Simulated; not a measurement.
# KSi3: one candidate of a structure search, part 2 of 2

Aim: relax a trial structure of KSi3 and see where it ends.

DFT PBE, scalar-relativistic, plane waves, PAW. The steps go on from the part before.

### 4 Full relaxation

The end of the coarse run is made exact in the group found at a tolerance of 0.06 Å and reduced to its primitive cell, now 4 atoms.

Contents of input.yaml:

```yaml
crystal:
  lattice:
    - [4.277553034, 0.0, 0.0]
    - [0.0, 4.277553034, 0.0]
    - [0.0, 0.0, 4.277553034]
  atoms:
    - { symbol: K, position: [0.0, 0.0, 0.0] }
    - { symbol: Si, position: [0.5, 0.5, 0.0] }
    - { symbol: Si, position: [0.5, 0.0, 0.5] }
    - { symbol: Si, position: [0.0, 0.5, 0.5] }
basis:
  ecutwfc: 420
kpoints:
  mp_grid: { grid: [12, 12, 12] }
hamiltonian:
  xc: pbe
scf:
  occupations: { method: gaussian, width: 0.1 }
output:
  forces: true
  stress: true
  eigenvalues: true
relax:
  adjacent_minimum: "off"
  f_tol: 0.01
  max_steps: 80
  cell: { stress_tol: 0.05 }
```

On the command line:

```sh
$ dft run input.yaml --threads 1 --pin off --max-ram 2048MiB --backend cpu --events-out ev --progress --plain --runs-dir out
```

The program printed (excerpt; [...] marks lines left out):

```text
Warning: RAYON_NUM_THREADS=1 ignored (pool sized by the plan → 1); use --threads N
[...]
Pseudopotentials: kind: paw
Pseudopotential: K, paw, valence charge 9, recommended cutoff 420 eV (normal), K.paw
Pseudopotential: Si, paw, valence charge 4, recommended cutoff 420 eV (normal), Si.paw
Functional definition: PBE
[...]
Crystal: 4 atoms, lattice volume = 78.268 Å³
Basis set: ecut = 420 eV, 1551 PW (Γ), exchange–correlation on 60×60×60 points (8 copies of the dense FFT grid, shifted against one another)
Bands: 15, of which v1, the nominal top of the filled ones, is band 11 counted from 1 (10 counted from 0)
Symmetry: 48 space group operations
Space group: Pm-3m (ITA 221), of the structure as read, at distance tolerance 4.3e-5 Å
k-points: 84 of 1728
[...]
SCF iter   1: F=—  HF=-3442.133467 eV  |F-HF|=—  |Δ(HF+E_count)|=         —  Δρ=1.48e-3  dr2=3.32e-3  ethr=1.77e-3  ⟨swp⟩=5.6  Hψ=7444  notcnv=0
[...]
       -0.000000      -0.000000      -0.034734
  P = ⅓ Tr σ = -0.0347 GPa (-0.347 kbar)
--- Band table (eV; the first three rows and the last of 84) ---
  k-point 0: bands = ["-22.0189", "-5.7347", "-5.7347", "-5.7347", "-3.0968", "2.8704", "2.8704", "5.0590", "5.0590", "5.0590", "9.9110", "9.9110", "9.9110", "10.1549", "11.9086"]
[...]
--- Relaxed structure (2 steps of the walk, 2 accepted, 1 SCFs on fresh bases) ---
  F+E_penalty+E_count = -3442.13364715 eV   max|allowed force component| = 5.999e-31 eV/Å   (the final SCF, on the basis selected at the relaxed cell)
  cell:  # Å, volume = 79.1438 Å³
    - [4.293442427449901, 7.222237291452134e-35, 3.209883240645393e-35]
    - [7.222237291452134e-35, 4.293442427449901, 0.0]
    - [3.209883240645393e-35, 0.0, 4.293442427449901]
  atoms:
    - { symbol: K, position: [-1.1450221866322737e-39, 1.4312777332903421e-40, 1.4312777332903422e-41] }
    - { symbol: Si, position: [0.5, 0.5, 7.15638866646709e-41] }
    - { symbol: Si, position: [0.5, 2.003788826610785e-40, 0.5] }
    - { symbol: Si, position: [-1.1450221866480982e-40, 0.5, 0.5] }
```

It took 18 s on 1 thread of Arm Neoverse V2, shared host; peak memory 0.45 GiB.

The steps of the relaxation:

| step | energy from step 1 (eV/cell) | largest force component (eV/Å) | pressure (GPa) | volume (Å³) |
| --- | --- | --- | --- | --- |
| 1 | 0.0000 | 0.0000 | 0.48 | 78.27 |
| 2 | -0.0011 | 0.0000 | -0.04 | 79.14 |
| 3 | -0.0012 | 0.0000 | -0.03 | 79.14 |

Step 1 is the start. Step 3 repeats the geometry before it on a plane-wave basis chosen anew for that cell, so its energy need not be comparable with the rows above.

|  | before | after | change |
| --- | --- | --- | --- |
| a (Å) | 4.278 | 4.293 | +0.4 % |
| b (Å) | 4.278 | 4.293 | +0.4 % |
| c (Å) | 4.278 | 4.293 | +0.4 % |
| volume (Å³/atom) | 19.57 | 19.79 | +1.1 % |
| shortest distance (Å) | 3.025 | 3.036 | +0.4 % |
| space group (0.01 Å) | Pm-3m | Pm-3m | same |

Forces and stress were held to the start's 48 operations: a distortion of lower symmetry was not tested.

### 5 Changing settings: occupations.method cold, occupations.width 0.01

Edit input.yaml of step 4 so:

```diff
@@ -17,7 +17,7 @@
 scf:
-  occupations: { method: gaussian, width: 0.1 }
+  occupations: { method: cold, width: 0.01 }
 output:
   forces: true
+  eigenvalues: true
   stress: true
-  eigenvalues: true
 relax:
```

On the command line:

```sh
$ dft run input.yaml --threads 1 --pin off --max-ram 2048MiB --backend cpu --events-out ev --progress --plain --runs-dir out
```

The program printed (excerpt; [...] marks lines left out):

```text
Warning: RAYON_NUM_THREADS=1 ignored (pool sized by the plan → 1); use --threads N
[...]
Pseudopotentials: kind: paw
Pseudopotential: K, paw, valence charge 9, recommended cutoff 420 eV (normal), K.paw
Pseudopotential: Si, paw, valence charge 4, recommended cutoff 420 eV (normal), Si.paw
Functional definition: PBE
[...]
Crystal: 4 atoms, lattice volume = 78.268 Å³
Basis set: ecut = 420 eV, 1551 PW (Γ), exchange–correlation on 60×60×60 points (8 copies of the dense FFT grid, shifted against one another)
Bands: 15, of which v1, the nominal top of the filled ones, is band 11 counted from 1 (10 counted from 0)
Symmetry: 48 space group operations
Space group: Pm-3m (ITA 221), of the structure as read, at distance tolerance 4.3e-5 Å
k-points: 84 of 1728
[...]
SCF iter   1: F=—  HF=-3442.128678 eV  |F-HF|=—  |Δ(HF+E_count)|=         —  Δρ=1.56e-3  dr2=3.94e-3  ethr=1.77e-3  ⟨swp⟩=6.6  Hψ=8123  notcnv=0
[...]
--- Band table (eV; the first three rows and the last of 84) ---
  k-point 0: bands = ["-22.0098", "-5.7260", "-5.7260", "-5.7260", "-3.0931", "2.8791", "2.8791", "5.0653", "5.0653", "5.0653", "9.9209", "9.9209", "9.9209", "10.1615", "11.9157"]
[...]
--- Relaxed structure (2 steps of the walk, 2 accepted, 1 SCFs on fresh bases) ---
  F+E_penalty+E_count = -3442.12863972 eV   max|allowed force component| = 2.071e-30 eV/Å   (the final SCF, on the basis selected at the relaxed cell)
  cell:  # Å, volume = 79.0867 Å³
    - [4.292408666312985, 3.0493890786131233e-34, -8.024708101613482e-35]
    - [3.0493890786131233e-34, 4.292408666312985, 0.0]
    - [-8.024708101613482e-35, 0.0, 4.292408666312985]
  atoms:
    - { symbol: K, position: [-7.585771986438813e-40, 8.587666399742053e-41, -5.725110933161369e-41] }
    - { symbol: Si, position: [0.49999999999999994, 0.49999999999999994, 1.1450221866347344e-40] }
    - { symbol: Si, position: [0.49999999999999994, 2.003788826543966e-40, 0.49999999999999994] }
    - { symbol: Si, position: [-3.0056832399228597e-40, 0.49999999999999994, 0.49999999999999994] }
```

Wall time 18 s (1 thread of Arm Neoverse V2, shared host); peak memory 0.45 GiB.

| run | ending | energy change | pressure (GPa) | gap (eV) | force (eV/Å) | cycles | time |
| --- | --- | --- | --- | --- | --- | --- | --- |
| step 4 | converged | 0 | 0.0 | 0.00 | 0.00 | - | 18 s |
| variant | converged | +0.1 meV/atom (σ→0) | 0.0 | 0.00 | 0.00 | 14 | 18 s |

Changing the smearing moves the energy by +0.1 meV/atom (σ→0 values), and the final volume goes from 79.14 to 79.09 Å³.

### 6 Outcome

What follows sums up all 2 parts. Changes of volume or cell count from the first structure of part 1.

| quantity | value |
| --- | --- |
| symmetry at the end (tolerance 0.05 Å) | space group Pm-3m (No. 221) |
| conventional cell | a = 4.293 Å, b = 4.293 Å, c = 4.293 Å, α = 90.00°, β = 90.00°, γ = 90.00° |
| volume | 19.79 Å³/atom |
| energy over the elements | +0.77 eV/atom |
| gap on the mesh | none (metal) |

The symmetry goes from space group P4_2/mmc (No. 131) to space group Pm-3m (No. 221), and the volume per atom grows by 1.1 % from the first guess. With a positive formation energy it can't be a ground state. No finished test with a distortion of lower symmetry is shown, so the end may be a saddle point.
